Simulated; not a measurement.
**Ionisation energy and size from Lu⁴⁺ to Hg⁴⁺**

How do ionisation energy and radius run along this set of elements? Each needs two runs, the species and its ion; the difference of their energies is the Δ-SCF value.

The numbers are computed with a radial shooting solver on a logarithmic mesh, Libxc functionals (Dirac Kohn-Sham, PBE, spin-unpolarised, spherical densities, point nucleus; open shells are shared between the two j in proportion to 2j + 1), except any that are marked as measured or tabulated.

## Step 1: The system

```
species : Lu⁴⁺, Hf⁴⁺, Ta⁴⁺, W⁴⁺, Re⁴⁺, Os⁴⁺, Ir⁴⁺, Pt⁴⁺, Au⁴⁺, Hg⁴⁺
runs    : 20, each species and its next ion
```

## Step 2: Lu⁴⁺, [Xe] 4f13

The run's settings:

```text
Z 71
configuration [Xe] 4f13
relativity Dirac
functional pbe,pbe
spin unpolarised
j_filling average
nucleus point
c 137.035999084
```

## Step 3: Lu⁵⁺, [Xe] 4f12

Changes since step 2:

```diff
@@ -1,3 +1,3 @@
 Z 71
-configuration [Xe] 4f13
+configuration [Xe] 4f12
 relativity Dirac
```

## Step 4: Hf⁴⁺, [Xe] 4f14

Changes since step 3:

```diff
@@ -1,3 +1,3 @@
-Z 71
-configuration [Xe] 4f12
+Z 72
+configuration [Xe] 4f14
 relativity Dirac
```

## Step 5: Hf⁵⁺, [Xe] 4f13

Changes since step 4:

```diff
@@ -1,3 +1,3 @@
 Z 72
-configuration [Xe] 4f14
+configuration [Xe] 4f13
 relativity Dirac
```

## Step 6: Ta⁴⁺, [Xe] 4f14 5d1

Changes since step 5:

```diff
@@ -1,3 +1,3 @@
-Z 72
-configuration [Xe] 4f13
+Z 73
+configuration [Xe] 4f14 5d1
 relativity Dirac
```

## Step 7: Ta⁵⁺, [Xe] 4f14

Changes since step 6:

```diff
@@ -1,3 +1,3 @@
 Z 73
-configuration [Xe] 4f14 5d1
+configuration [Xe] 4f14
 relativity Dirac
```

## Step 8: W⁴⁺, [Xe] 4f14 5d2

Changes since step 7:

```diff
@@ -1,3 +1,3 @@
-Z 73
-configuration [Xe] 4f14
+Z 74
+configuration [Xe] 4f14 5d2
 relativity Dirac
```

## Step 9: W⁵⁺, [Xe] 4f14 5d1

Changes since step 8:

```diff
@@ -1,3 +1,3 @@
 Z 74
-configuration [Xe] 4f14 5d2
+configuration [Xe] 4f14 5d1
 relativity Dirac
```

## Step 10: Re⁴⁺, [Xe] 4f14 5d3

Changes since step 9:

```diff
@@ -1,3 +1,3 @@
-Z 74
-configuration [Xe] 4f14 5d1
+Z 75
+configuration [Xe] 4f14 5d3
 relativity Dirac
```

## Step 11: Re⁵⁺, [Xe] 4f14 5d2

Changes since step 10:

```diff
@@ -1,3 +1,3 @@
 Z 75
-configuration [Xe] 4f14 5d3
+configuration [Xe] 4f14 5d2
 relativity Dirac
```

## Step 12: Os⁴⁺, [Xe] 4f14 5d4

Changes since step 11:

```diff
@@ -1,3 +1,3 @@
-Z 75
-configuration [Xe] 4f14 5d2
+Z 76
+configuration [Xe] 4f14 5d4
 relativity Dirac
```

## Step 13: Os⁵⁺, [Xe] 4f14 5d3

Changes since step 12:

```diff
@@ -1,3 +1,3 @@
 Z 76
-configuration [Xe] 4f14 5d4
+configuration [Xe] 4f14 5d3
 relativity Dirac
```

## Step 14: Ir⁴⁺, [Xe] 4f14 5d5

Changes since step 13:

```diff
@@ -1,3 +1,3 @@
-Z 76
-configuration [Xe] 4f14 5d3
+Z 77
+configuration [Xe] 4f14 5d5
 relativity Dirac
```

## Step 15: Ir⁵⁺, [Xe] 4f14 5d4

Changes since step 14:

```diff
@@ -1,3 +1,3 @@
 Z 77
-configuration [Xe] 4f14 5d5
+configuration [Xe] 4f14 5d4
 relativity Dirac
```

## Step 16: Pt⁴⁺, [Xe] 4f14 5d6

Changes since step 15:

```diff
@@ -1,3 +1,3 @@
-Z 77
-configuration [Xe] 4f14 5d4
+Z 78
+configuration [Xe] 4f14 5d6
 relativity Dirac
```

## Step 17: Pt⁵⁺, [Xe] 4f14 5d5

Changes since step 16:

```diff
@@ -1,3 +1,3 @@
 Z 78
-configuration [Xe] 4f14 5d6
+configuration [Xe] 4f14 5d5
 relativity Dirac
```

## Step 18: Au⁴⁺, [Xe] 4f14 5d7

Changes since step 17:

```diff
@@ -1,3 +1,3 @@
-Z 78
-configuration [Xe] 4f14 5d5
+Z 79
+configuration [Xe] 4f14 5d7
 relativity Dirac
```

## Step 19: Au⁵⁺, [Xe] 4f14 5d6

Changes since step 18:

```diff
@@ -1,3 +1,3 @@
 Z 79
-configuration [Xe] 4f14 5d7
+configuration [Xe] 4f14 5d6
 relativity Dirac
```

## Step 20: Hg⁴⁺, [Xe] 4f14 5d8

Changes since step 19:

```diff
@@ -1,3 +1,3 @@
-Z 79
-configuration [Xe] 4f14 5d6
+Z 80
+configuration [Xe] 4f14 5d8
 relativity Dirac
```

## Step 21: Hg⁵⁺, [Xe] 4f14 5d7

Changes since step 20:

```diff
@@ -1,3 +1,3 @@
 Z 80
-configuration [Xe] 4f14 5d8
+configuration [Xe] 4f14 5d7
 relativity Dirac
```

Q: Predict the outcome of this session. Wanted: for each run, species; configuration; Δ-SCF; NIST; −ε(HOMO); its level; widest level; its <r>.

The runs gave:

```tsv
species	configuration	Δ-SCF (eV)	NIST (eV)	−ε(HOMO) (eV)	its level	widest level	its <r> (bohr)
Lu⁴⁺	[Xe] 4f13	69.090	66.8 (semi-emp.)	56.753	4f7/2	5p3/2	1.35
Hf⁴⁺	[Xe] 4f14	69.539	68.37 (semi-emp.)	57.041	4f7/2	5p3/2	1.33
Ta⁴⁺	[Xe] 4f14 5d1	47.515	48.27 (semi-emp.)	40.730	5d5/2	5d5/2	1.75
W⁴⁺	[Xe] 4f14 5d2	50.059	51.6 (semi-emp.)	43.029	5d5/2	5d5/2	1.68
Re⁴⁺	[Xe] 4f14 5d3	52.585	52 (theory)	45.305	5d5/2	5d5/2	1.61
Os⁴⁺	[Xe] 4f14 5d4	55.091	55 (theory)	47.554	5d5/2	5d5/2	1.55
Ir⁴⁺	[Xe] 4f14 5d5	57.578	57 (theory)	49.775	5d5/2	5d5/2	1.50
Pt⁴⁺	[Xe] 4f14 5d6	60.044	56 (theory)	51.970	5d5/2	5d5/2	1.45
Au⁴⁺	[Xe] 4f14 5d7	62.492	60 (theory)	54.142	5d5/2	5d5/2	1.40
Hg⁴⁺	[Xe] 4f14 5d8	64.924	61.2 (exp.)	56.292	5d5/2	5d5/2	1.36
```

Reference values: NIST Atomic Spectra Database (exp. measured, semi-emp. semi-empirical, theory a theoretical value adopted there). By these runs, which need not match the measured order, Hf⁴⁺ holds its electron most tightly (69.539 eV) and Ta⁴⁺ least (47.515 eV); the widest outer orbital is the 5d5/2 of Ta⁴⁺. Against the measured or semi-empirical entries the Δ-SCF values err by +1.3 % on average (signed), at worst +6.1 % (Hg⁴⁺). For Lu⁴⁺, Hf⁴⁺ the highest level isn't the widest one, so −ε(HOMO) and <r> belong to different orbitals, and Δ-SCF follows the ion's typed configuration. Spin polarisation and multiplet splitting are left out, so open shells lie too high by an amount that depends on their filling. Sharing an open shell by 2j + 1 raises it above the true ground level by a part of the spin-orbit splitting, which enters the differences from NIST.

**Sources of the measured values.**

NIST Atomic Spectra Database reports: ionisation energy of Hg⁴⁺ 61.2 ± 0.2 eV.

Timing: 20 timed runs behind this took 0.2 to 0.24 s of wall time each (median 0.22 s), on one thread (processor not recorded).
